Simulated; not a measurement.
# DyAlB2: from a guess to a relaxed structure, part 2 of 4

Where does this trial cell of DyAlB2 go when cell and atoms are let free?

DFT PBE, scalar-relativistic, plane waves, PAW; 4f electrons in the core of a trivalent norm-conserving potential. The steps go on from the part before.

### 3 Rough relaxation on the coarse mesh

input.yaml reads:

```yaml
crystal:
  lattice:
    - [2.83307069, 0.0, 0.0]
    - [-1.41653534, 2.45351119, 0.0]
    - [0.0, 0.0, 7.68845392]
  atoms:
    - { symbol: Dy, position: [0.66666667, 0.33333333, 0.0] }
    - { symbol: Al, position: [0.0, 0.0, 0.5] }
    - { symbol: B, position: [0.66666667, 0.33333333, 0.32474416] }
    - { symbol: B, position: [0.66666667, 0.33333333, 0.67525584] }
basis:
  ecutwfc: 630
kpoints:
  mp_grid: { grid: [6, 6, 2] }
hamiltonian:
  xc: pbe
  pseudopotentials:
    kind: paw
    paw: { Dy: "pseudopotentials/pbe/nc/lanthanide_3plus/Dy.nc.paw" }
scf:
  occupations: { method: gaussian, width: 0.1 }
  lower_state_search: "off"
output:
  forces: true
  stress: true
  eigenvalues: true
relax:
  adjacent_minimum: "off"
  f_tol: 0.04
  max_steps: 70
  cell: { stress_tol: 0.4 }
```

The run is started by

```console
> dft run input.yaml --threads 1 --pin off --max-ram 2560MiB --backend cpu --events-out ev --progress --plain --runs-dir out
```

Standard output:

```text
Warning: RAYON_NUM_THREADS=1 ignored (pool sized by the plan → 1); use --threads N
Dy: read from a norm-conserving record beside PAW files; such a site has no one-centre terms, and under a hybrid no exact exchange with its core (scaled_semilocal), whatever hamiltonian.pseudopotentials.frozen_core_exchange says
Engine: dft, x86_64-unknown-linux-gnu
Pseudopotentials: kind: paw
Pseudopotential: Dy, nc, valence charge 11, recommended cutoff 625.861884 eV (normal), <dir>
Pseudopotential: Al, paw, valence charge 3, recommended cutoff 420 eV (normal), Al.paw
Pseudopotential: B, paw, valence charge 3, recommended cutoff 420 eV (normal), B.paw
Functional definition: PBE
  parameter kappa = 0.804
  parameter beta = 0.06672455060314922
  exchange = pbe_x(kappa = kappa, mu = beta*pi^2/3)
  correlation = pbe_c(beta = beta)
Crystal: 4 atoms, lattice volume = 53.442 Å³
Basis set: ecut = 630 eV, 1897 PW (Γ), exchange–correlation on 48×48×128 points (8 copies of the dense FFT grid, shifted against one another)
Bands: 14, of which v1, the nominal top of the filled ones, is band 10 counted from 1 (9 counted from 0)
Symmetry: 12 space group operations
Space group: P-6m2 (ITA 187), of the structure as read, at distance tolerance 3.8e-5 Å
k-points: 14 of 72 (time reversal used)
Non-local potential: Dy, projectors of the file, l = 0: 2, l = 1: 2, l = 2: 2, l = 3: 1
Non-local potential: Al, projectors of the file, l = 0: 2, l = 1: 2, l = 2: 1
Non-local potential: B, projectors of the file, l = 0: 2, l = 1: 2, l = 2: 1
PAW form: soft (Blöchl's): semilocal exchange-correlation on the pseudo side does not see the compensation charge
PAW one-centre angular grid: Al, 110 points (default); XC on 64 Gauss nodes
PAW one-centre angular grid: B, 110 points (default); XC on 64 Gauss nodes
Initial density: superposition of atomic densities (chi_scale 0.1, normalization cell, long waves kept (reshape's long-wave potential 0.41 eV rms))
Initial wavefunctions: pseudopotential atomic-orbital guess
Functional: x = pbe(κ = 0.804, μ = 0.2195149727645171), c = pbe(β = 0.06672455060314922)
SCF iter   1: F=—  HF=-2027.012119 eV  |F-HF|=—  |Δ(HF+E_count)|=         —  Δρ=8.40e-2  dr2=3.75e1  ethr=3.10e-3  ⟨swp⟩=6.1  Hψ=1202  notcnv=0
preconditioner: auto → none  [insulator: Δε(μ)=0.118 eV  Ē_g=5.583 eV  σ=0.100 eV  W_gap=0.55  n_scr=4 (ndim 8)  ℏωp=17.6 eV  f_vac=0.000  D(μ)=3.81/eV (n_scr^D=50)  ε∞_Penn≈10.9]
SCF iter   2: F=—  HF=-2035.570820 eV  |F-HF|=—  |Δ(HF+E_count)|=    8.56e0  Δρ=1.19e-1  dr2=8.72e1  ethr=3.10e-3  ⟨swp⟩=5.6  Hψ=791  notcnv=0  defer=4  recentre
SCF iter   3: F=—  HF=-2024.147003 eV  |F-HF|=—  |Δ(HF+E_count)|=    1.14e1  Δρ=1.89e-2  dr2=2.67e-1  ethr=3.10e-3  ⟨swp⟩=4.7  Hψ=659  notcnv=0  defer=4
SCF iter   4: F=—  HF=-2024.115751 eV  |F-HF|=—  |Δ(HF+E_count)|=   3.13e-2  Δρ=7.87e-3  dr2=1.03e-1  ethr=1.33e-3  ⟨swp⟩=3.4  Hψ=501  notcnv=0  defer=4
SCF iter   5: F=—  HF=-2024.113498 eV  |F-HF|=—  |Δ(HF+E_count)|=   2.25e-3  Δρ=5.72e-3  dr2=1.37e-1  ethr=5.15e-4  ⟨swp⟩=1.6  Hψ=241  notcnv=0  defer=4
SCF iter   6: F=—  HF=-2024.094692 eV  |F-HF|=—  |Δ(HF+E_count)|=   1.88e-2  Δρ=2.60e-3  dr2=2.91e-2  ethr=5.15e-4  ⟨swp⟩=1.8  Hψ=249  notcnv=0  defer=4
SCF iter   7: F=—  HF=-2024.091296 eV  |F-HF|=—  |Δ(HF+E_count)|=   3.40e-3  Δρ=1.15e-3  dr2=5.70e-3  ethr=1.46e-4  ⟨swp⟩=1.8  Hψ=283  notcnv=0  defer=4
SCF iter   8: F=—  HF=-2024.090516 eV  |F-HF|=—  |Δ(HF+E_count)|=   7.80e-4  Δρ=2.53e-4  dr2=4.92e-5  ethr=2.85e-5  ⟨swp⟩=2.4  Hψ=309  notcnv=0  defer=4
SCF iter   9: F=—  HF=-2024.090511 eV  |F-HF|=—  |Δ(HF+E_count)|=   4.43e-6  Δρ=8.03e-5  dr2=4.75e-6  ethr=2.46e-7  ⟨swp⟩=3.2  Hψ=446  notcnv=0  defer=4
SCF iter  10: F=—  HF=-2024.090512 eV  |F-HF|=—  |Δ(HF+E_count)|=   7.32e-7  Δρ=4.41e-5  dr2=4.49e-6  ethr=2.38e-8  ⟨swp⟩=2.3  Hψ=343  notcnv=0  defer=4
SCF iter  11: F=-2024.090511 eV  HF=-2024.090511 eV  |F-HF|=3.27e-8  |Δ(HF+E_count)|=   9.28e-7  Δρ=7.98e-6  dr2=3.92e-8  ethr=5.00e-10  ⟨swp⟩=9.5  Hψ=1465  notcnv=0
SCF 1 converged in 11 iterations: F = -2024.090511 eV  dr2 = 3.92e-8
relax step   1: F+E_penalty+E_count = -2024.09051104 eV  Δ(F+E_penalty+E_count) = +0.000e0 eV  max|allowed force component| = 1.631e0 eV/Å  Δτ_max = 0.0000 Å  P = +26.035 GPa  Ω = 53.442 Å³  (11 SCF iters, dr2 threshold 1.00e-7 eV, accepted)
Crystal: 4 atoms, lattice volume = 59.779 Å³
Basis set: ecut = 630 eV, 2097 PW (Γ), exchange–correlation on 48×48×128 points (8 copies of the dense FFT grid, shifted against one another)
Initial density: handed on by an earlier stage of this run
Initial wavefunctions: those handed on with the density
SCF iter   1: F=—  HF=-2024.961169 eV  |F-HF|=—  |Δ(HF+E_count)|=         —  Δρ=1.78e-2  dr2=1.46e0  ethr=3.10e-3  ⟨swp⟩=8.1  Hψ=1352  notcnv=0
preconditioner: auto → none  [metal: Δε(μ)=0.051 eV  Ē_g=5.587 eV  σ=0.100 eV  W_gap=0.28  n_scr=4 (ndim 8)  ℏωp=16.6 eV  f_vac=0.000  D(μ)=5.74/eV (n_scr^D=64)]
SCF iter   2: F=—  HF=-2025.160208 eV  |F-HF|=—  |Δ(HF+E_count)|=   1.99e-1  Δρ=2.11e-2  dr2=2.77e0  ethr=3.10e-3  ⟨swp⟩=3.1  Hψ=426  notcnv=0  defer=3
SCF iter   3: F=—  HF=-2024.881551 eV  |F-HF|=—  |Δ(HF+E_count)|=   2.79e-1  Δρ=5.47e-3  dr2=1.39e-1  ethr=3.10e-3  ⟨swp⟩=2.8  Hψ=332  notcnv=0  defer=2
SCF iter   4: F=—  HF=-2024.866558 eV  |F-HF|=—  |Δ(HF+E_count)|=   1.50e-2  Δρ=1.07e-3  dr2=3.83e-3  ethr=6.97e-4  ⟨swp⟩=2.4  Hψ=345  notcnv=0  defer=3
SCF iter   5: F=—  HF=-2024.866464 eV  |F-HF|=—  |Δ(HF+E_count)|=   9.46e-5  Δρ=9.28e-4  dr2=1.94e-3  ethr=1.91e-5  ⟨swp⟩=3.1  Hψ=410  notcnv=0  defer=3
SCF iter   6: F=—  HF=-2024.866094 eV  |F-HF|=—  |Δ(HF+E_count)|=   3.70e-4  Δρ=3.84e-4  dr2=1.82e-4  ethr=9.72e-6  ⟨swp⟩=2.1  Hψ=249  notcnv=0  defer=3
SCF iter   7: F=—  HF=-2024.866041 eV  |F-HF|=—  |Δ(HF+E_count)|=   5.30e-5  Δρ=6.99e-5  dr2=4.63e-6  ethr=9.12e-7  ⟨swp⟩=2.6  Hψ=371  notcnv=0  defer=3
SCF iter   8: F=—  HF=-2024.866040 eV  |F-HF|=—  |Δ(HF+E_count)|=   9.60e-7  Δρ=2.55e-5  dr2=9.80e-7  ethr=2.31e-8  ⟨swp⟩=2.6  Hψ=316  notcnv=0  defer=3
SCF iter   9: F=-2024.866040 eV  HF=-2024.866040 eV  |F-HF|=1.38e-7  |Δ(HF+E_count)|=   2.17e-7  Δρ=1.06e-5  dr2=1.82e-7  ethr=2.00e-9  ⟨swp⟩=9.6  Hψ=1064  notcnv=0
SCF 2 converged in 9 iterations: F = -2024.866040 eV  dr2 = 1.82e-7
relax step   2: F+E_penalty+E_count = -2024.86603957 eV  Δ(F+E_penalty+E_count) = -7.755e-1 eV  max|allowed force component| = 7.013e-1 eV/Å  Δτ_max = 0.0003 Å  P = +11.727 GPa  Ω = 59.779 Å³  energy of the carried Pulay correction = -2.233e-3 eV  (9 SCF iters, dr2 threshold 4.00e-7 eV, accepted)
Crystal: 4 atoms, lattice volume = 65.380 Å³
Basis set: ecut = 630 eV, 2347 PW (Γ), exchange–correlation on 48×48×128 points (8 copies of the dense FFT grid, shifted against one another)
SCF iter   1: F=—  HF=-2025.351954 eV  |F-HF|=—  |Δ(HF+E_count)|=         —  Δρ=1.71e-2  dr2=1.36e0  ethr=3.10e-3  ⟨swp⟩=8.1  Hψ=1385  notcnv=0
preconditioner: auto → none  [metal: Δε(μ)=0.125 eV  Ē_g=5.275 eV  σ=0.100 eV  W_gap=0.48  n_scr=4 (ndim 8)  ℏωp=15.9 eV  f_vac=0.000  D(μ)=2.39/eV (n_scr^D=24)]
SCF iter   2: F=—  HF=-2026.134906 eV  |F-HF|=—  |Δ(HF+E_count)|=   7.83e-1  Δρ=3.67e-2  dr2=9.54e0  ethr=3.10e-3  ⟨swp⟩=3.9  Hψ=518  notcnv=0  defer=2  recentre
SCF iter   3: F=—  HF=-2025.247655 eV  |F-HF|=—  |Δ(HF+E_count)|=   8.87e-1  Δρ=5.00e-3  dr2=3.14e-2  ethr=3.10e-3  ⟨swp⟩=3.4  Hψ=444  notcnv=0  defer=1
SCF iter   4: F=—  HF=-2025.257248 eV  |F-HF|=—  |Δ(HF+E_count)|=   9.59e-3  Δρ=6.42e-3  dr2=2.66e-1  ethr=1.57e-4  ⟨swp⟩=2.9  Hψ=461  notcnv=0  defer=3
SCF iter   5: F=—  HF=-2025.249565 eV  |F-HF|=—  |Δ(HF+E_count)|=   7.68e-3  Δρ=3.55e-3  dr2=8.89e-2  ethr=1.57e-4  ⟨swp⟩=2.7  Hψ=294  notcnv=0  defer=3
SCF iter   6: F=—  HF=-2025.244272 eV  |F-HF|=—  |Δ(HF+E_count)|=   5.29e-3  Δρ=1.68e-3  dr2=1.95e-2  ethr=1.57e-4  ⟨swp⟩=1.4  Hψ=275  notcnv=0  defer=4
SCF iter   7: F=—  HF=-2025.242926 eV  |F-HF|=—  |Δ(HF+E_count)|=   1.35e-3  Δρ=2.19e-4  dr2=2.36e-4  ethr=9.76e-5  ⟨swp⟩=1.4  Hψ=203  notcnv=0  defer=4
SCF iter   8: F=—  HF=-2025.242942 eV  |F-HF|=—  |Δ(HF+E_count)|=   1.60e-5  Δρ=2.42e-4  dr2=4.30e-4  ethr=1.18e-6  ⟨swp⟩=2.6  Hψ=321  notcnv=0  defer=4
SCF iter   9: F=—  HF=-2025.242917 eV  |F-HF|=—  |Δ(HF+E_count)|=   2.49e-5  Δρ=5.55e-5  dr2=2.01e-5  ethr=1.18e-6  ⟨swp⟩=1.2  Hψ=197  notcnv=0  defer=4
SCF iter  10: F=—  HF=-2025.242917 eV  |F-HF|=—  |Δ(HF+E_count)|=   1.73e-7  Δρ=3.68e-5  dr2=8.88e-6  ethr=1.01e-7  ⟨swp⟩=1.9  Hψ=246  notcnv=0  defer=4
SCF iter  11: F=—  HF=-2025.242917 eV  |F-HF|=—  |Δ(HF+E_count)|=   5.17e-7  Δρ=8.46e-6  dr2=5.04e-7  ethr=4.44e-8  ⟨swp⟩=1.2  Hψ=204  notcnv=0  defer=4
SCF iter  12: F=-2025.242917 eV  HF=-2025.242917 eV  |F-HF|=1.40e-8  |Δ(HF+E_count)|=   4.98e-9  Δρ=2.14e-6  dr2=1.55e-8  ethr=2.00e-9  ⟨swp⟩=9.1  Hψ=1036  notcnv=0
SCF 3 converged in 12 iterations: F = -2025.242917 eV  dr2 = 1.55e-8
relax step   3: F+E_penalty+E_count = -2025.24291656 eV  Δ(F+E_penalty+E_count) = -3.769e-1 eV  max|allowed force component| = 2.542e-1 eV/Å  Δτ_max = 0.0006 Å  P = +4.011 GPa  Ω = 65.380 Å³  energy of the carried Pulay correction = -4.009e-3 eV  (12 SCF iters, dr2 threshold 4.00e-7 eV, accepted)
[... from here on, the SCF cycles and remarks between the steps are left out ...]
relax step   4: F+E_penalty+E_count = -2025.53359926 eV  Δ(F+E_penalty+E_count) = -2.907e-1 eV  max|allowed force component| = 1.339e0 eV/Å  Δτ_max = 0.0596 Å  P = +0.437 GPa  Ω = 70.034 Å³  energy of the carried Pulay correction = -5.364e-3 eV  (11 SCF iters, dr2 threshold 4.00e-7 eV, accepted)
relax step   5: F+E_penalty+E_count = -2026.26687344 eV  Δ(F+E_penalty+E_count) = -7.333e-1 eV  max|allowed force component| = 2.052e0 eV/Å  Δτ_max = 0.1156 Å  P = -3.826 GPa  Ω = 73.663 Å³  energy of the carried Pulay correction = -6.353e-3 eV  (8 SCF iters, dr2 threshold 4.00e-7 eV, accepted)
relax step   6: F+E_penalty+E_count = -2027.34015495 eV  Δ(F+E_penalty+E_count) = -1.073e0 eV  max|allowed force component| = 2.858e0 eV/Å  Δτ_max = 0.1130 Å  P = -5.275 GPa  Ω = 74.176 Å³  energy of the carried Pulay correction = -6.489e-3 eV  (7 SCF iters, dr2 threshold 4.00e-7 eV, accepted)
relax step   7: F+E_penalty+E_count = -2028.40005294 eV  Δ(F+E_penalty+E_count) = -1.060e0 eV  max|allowed force component| = 7.877e-1 eV/Å  Δτ_max = 0.1417 Å  P = -0.705 GPa  Ω = 71.961 Å³  energy of the carried Pulay correction = -5.896e-3 eV  (7 SCF iters, dr2 threshold 4.00e-7 eV, accepted)
relax step   8: F+E_penalty+E_count = -2028.22868681 eV  Δ(F+E_penalty+E_count) = +1.714e-1 eV  max|allowed force component| = 3.705e0 eV/Å  Δτ_max = 0.0489 Å  P = +2.276 GPa  Ω = 72.670 Å³  energy of the carried Pulay correction = -6.088e-3 eV  (7 SCF iters, dr2 threshold 4.00e-7 eV, rejected (line search))
relax step   9: F+E_penalty+E_count = -2028.46849144 eV  Δ(F+E_penalty+E_count) = -6.844e-2 eV  max|allowed force component| = 4.819e-2 eV/Å  Δτ_max = 0.0013 Å  P = -0.001 GPa  Ω = 71.814 Å³  energy of the carried Pulay correction = -5.856e-3 eV  (9 SCF iters, accepted)
relax step  10: F+E_penalty+E_count = -2028.46912385 eV  Δ(F+E_penalty+E_count) = -6.324e-4 eV  max|allowed force component| = 6.649e-3 eV/Å  Δτ_max = 0.0006 Å  P = +0.006 GPa  Ω = 71.851 Å³  energy of the carried Pulay correction = -5.866e-3 eV  (6 SCF iters, dr2 threshold 4.00e-7 eV, accepted)
relax step  11: F+E_penalty+E_count = -2028.65199869 eV  Δ(F+E_penalty+E_count) = -1.829e-1 eV  max|allowed force component| = 2.946e-3 eV/Å  Δτ_max = 0.0000 Å  P = +2.059 GPa  Ω = 71.851 Å³  stress off target by 2.93e0 GPa  SCF on the basis re-selected at this cell (its energy is not comparable with the rows above)  (6 SCF iters)
relax step  12: F+E_penalty+E_count = -2028.66978475 eV  Δ(F+E_penalty+E_count) = -1.779e-2 eV  max|allowed force component| = 1.144e-1 eV/Å  Δτ_max = 0.0029 Å  P = +0.504 GPa  Ω = 73.617 Å³  energy of the carried Pulay correction = -5.745e-4 eV  (6 SCF iters, dr2 threshold 4.00e-7 eV, accepted)
relax step  13: F+E_penalty+E_count = -2028.67065892 eV  Δ(F+E_penalty+E_count) = -8.742e-4 eV  max|allowed force component| = 4.253e-2 eV/Å  Δτ_max = 0.0035 Å  P = -0.015 GPa  Ω = 74.071 Å³  energy of the carried Pulay correction = -7.468e-4 eV  (6 SCF iters, dr2 threshold 4.00e-7 eV, accepted)
relax step  14: F+E_penalty+E_count = -2028.67068634 eV  Δ(F+E_penalty+E_count) = -2.742e-5 eV  max|allowed force component| = 3.677e-4 eV/Å  Δτ_max = 0.0011 Å  P = -0.001 GPa  Ω = 74.095 Å³  energy of the carried Pulay correction = -7.564e-4 eV  (4 SCF iters, dr2 threshold 1.13e-7 eV, accepted)
iter 1 solved again at ethr=1.83e-7 eV; its pass at ethr=3.10e-3 eV (dr2=3.65e-5 eV) is discarded
SCF iter   1: F=—  HF=-2028.671518 eV  |F-HF|=—  |Δ(HF+E_count)|=         —  Δρ=6.66e-5  dr2=2.73e-7  ethr=1.83e-7  ⟨swp⟩=5.3  Hψ=2073  notcnv=0
preconditioner: auto → Kerker (q_TF=auto, 2.193 Å⁻¹)  [metal: Δε(μ)=0.099 eV  Ē_g=5.806 eV  σ=0.100 eV  W_gap=0.50  n_scr=10 (ndim 8)  ℏωp=14.9 eV  f_vac=0.000  D(μ)=3.07/eV (n_scr^D=22)]
SCF iter   2: F=—  HF=-2028.671509 eV  |F-HF|=—  |Δ(HF+E_count)|=   8.87e-6  Δρ=3.46e-5  dr2=7.35e-8  ethr=1.36e-9  ⟨swp⟩=3.4  Hψ=426  notcnv=0
SCF iter   3: F=-2028.671509 eV  HF=-2028.671509 eV  |F-HF|=5.18e-10  |Δ(HF+E_count)|=   2.44e-7  Δρ=1.13e-6  dr2=1.44e-9  ethr=1.28e-11  ⟨swp⟩=8.7  Hψ=1406  notcnv=0
SCF 15 converged in 3 iterations: F = -2028.671509 eV  dr2 = 1.44e-9
relax step  15: F+E_penalty+E_count = -2028.67150915 eV  Δ(F+E_penalty+E_count) = -8.228e-4 eV  max|allowed force component| = 2.335e-4 eV/Å  Δτ_max = 0.0000 Å  P = +0.002 GPa  Ω = 74.095 Å³  stress off target by 9.40e-3 GPa  SCF on the basis re-selected at this cell (its energy is not comparable with the rows above)  (3 SCF iters)
basis re-selected at this cell: Δ(F+E_penalty+E_count) = -8.228e-4 eV, ΔP = +0.003 GPa vs the last step (what re-selecting the basis moved, of the pressure what is left beyond the Pulay correction that the steps carried, after the strain that the cell walked since its last selection, with what the two solves' SCF thresholds leave and, on support functions, any second-order correction that the steps lacked; it is no measure of the basis error at this ecutwfc). This SCF's stress stands 9.40e-3 GPa from its target on what of the cell is left free (relax.cell.stress_tol is 4.00e-1 GPa) and its largest allowed force component is 2.33e-4 eV/Å (relax.f_tol is 4.00e-2 eV/Å): within both
SCF converged after 3 iterations
Free energy (F): -2028.671509 eV
Harris-Foulkes:  -2028.671509 eV  (|F-HF|=5.18e-10)
Internal energy: -2028.656140 eV  (E = F + TS)
E sigma→0 (E₀):  -2028.663825 eV
Entropy (-TS):   -0.015369 eV (-3.842 meV/atom)
Fermi energy:    6.927195 eV
--- Per-component energies (eV) ---
  E_band       = -138.803323
  E_kinetic    = 402.532586
  E_local      = -761.566701  (includes V_loc(G=0)·N_el)
  E_nonlocal   = 59.429429
  E_hartree    = 236.121903
  E_xc         = -398.953522
  E_vxc        = -302.314800  (∫ρ·V_xc dr)
  E_paw        = -624.675787  (= ΣΔE_a)
  E_vpaw       = -9.127670  (= ΣTr[D̂ρ^β])
  E_aug_tail   = -0.000001  (compensation charges beyond the density's cutoff)
  E_ewald      = -941.544047
  E_smearing   = -0.015369  (= −TS)
  E_closure    = -0.000000  (closes the sum)
  Σ components = -2028.671509   (vs F -2028.671509, Δ=0.00e0)
--- Forces (eV/Å), atoms counted from 1 ---
  atom   1  Dy    -0.00000000     0.00000000    -0.00000000
  atom   2  Al    -0.00000000     0.00000000    -0.00000000
  atom   3  B      0.00000000    -0.00000000    -0.00023346
  atom   4  B      0.00000000    -0.00000000     0.00023346
  max |Σ_I F_I| component: 1.34e-16 eV/Å
--- Stress (GPa, compression-positive) ---
        0.008289       0.000000       0.000000
       -0.000000       0.008289      -0.000000
        0.000000      -0.000000      -0.009401
  P = ⅓ Tr σ = 0.0024 GPa (0.024 kbar)
--- Band table (eV; the first three rows and the last of 14) ---
  k-point 0: bands = ["-40.3984", "-16.0910", "-16.0910", "-16.0455", "-3.9048", "2.4790", "3.2573", "5.6749", "6.1418", "6.1418", "9.1726", "9.1726", "10.0912", "10.0912"]
  k-point 1: bands = ["-40.3984", "-16.0909", "-16.0909", "-16.0467", "-3.7804", "1.1198", "5.0276", "5.6242", "6.0051", "6.0051", "9.1938", "9.1938", "11.6706", "11.7443"]
  k-point 2: bands = ["-40.3916", "-16.1962", "-16.1155", "-16.0301", "-3.6056", "2.7548", "3.5158", "4.9340", "5.7969", "6.0133", "8.5471", "8.8141", "9.7844", "9.7941"]
  k-point 13: bands = ["-40.3679", "-16.3769", "-16.3768", "-15.9762", "-1.8255", "1.6620", "2.8369", "3.4775", "6.1900", "7.1294", "7.5644", "9.1330", "9.2934", "9.3199"]
--- Relaxed structure (13 steps of the walk, 12 accepted, 2 SCFs on fresh bases) ---
  F+E_penalty+E_count = -2028.67150915 eV   max|allowed force component| = 2.335e-4 eV/Å   (the final SCF, on the basis selected at the relaxed cell)
  cell:  # Å, volume = 74.0946 Å³
    - [3.62959499237867, -3.698368107754461e-9, 0.0]
    - [-1.814797492986454, 3.143321470697898, 0.0]
    - [0.0, 0.0, 6.494410203259866]
  atoms:
    - { symbol: Dy, position: [0.6666666666666667, 0.33333333333333326, -4.47728754501201e-19] }
    - { symbol: Al, position: [2.0816681711721676e-17, -5.551115123125782e-17, 0.5000000000000001] }
    - { symbol: B, position: [0.6666666666666667, 0.33333333333333326, 0.3808537722113172] }
    - { symbol: B, position: [0.6666666666666667, 0.33333333333333326, 0.619146227788683] }
```

Run time: 89 s. Hardware: 1 thread of Intel Xeon at 2.50GHz (Skylake/Cascade Lake), shared host; peak memory 0.35 GiB.

Step by step:

```
step  energy from step 1 (eV/cell)  largest force component (eV/Å)  pressure (GPa)  volume (Å³)
   1                        0.0000                          1.6309           26.04        53.44
   2                       -0.7755                          0.7013           11.73        59.78
   3                       -1.1524                          0.2542            4.01        65.38
   4                       -1.4431                          1.3389            0.44        70.03
   5                       -2.1764                          2.0521           -3.83        73.66
   6                       -3.2496                          2.8580           -5.27        74.18
   7                       -4.3095                          0.7877           -0.70        71.96
   8                       -4.1382                          3.7051            2.28        72.67
   9                       -4.3780                          0.0482            0.00        71.81
  10                       -4.3786                          0.0066            0.01        71.85
  11                       -4.5615                          0.0029            2.06        71.85
  12                       -4.5793                          0.1144            0.50        73.62
  13                       -4.5801                          0.0425           -0.01        74.07
  14                       -4.5802                          0.0004            0.00        74.09
  15                       -4.5810                          0.0002            0.00        74.09
```

Step 1 is the start. Steps 11, 15 each repeat the geometry before them on a plane-wave basis chosen anew, so the energy can jump there without any move. Step 8 was tried and not accepted.

|  | before | after | change |
| --- | --- | --- | --- |
| a (Å) | 2.833 | 3.630 | +28.1 % |
| b (Å) | 2.833 | 3.630 | +28.1 % |
| c (Å) | 7.688 | 6.494 | -15.5 % |
| volume (Å³/atom) | 13.36 | 18.52 | +38.6 % |
| shortest distance (Å) | 2.119 | 1.548 | -27.0 % |
| space group (0.01 Å) | P-6m2 | P-6m2 | same |

Forces and stress were held to the start's 12 operations: a distortion of lower symmetry was not tested.

(Part 2 of 4 ends here.)
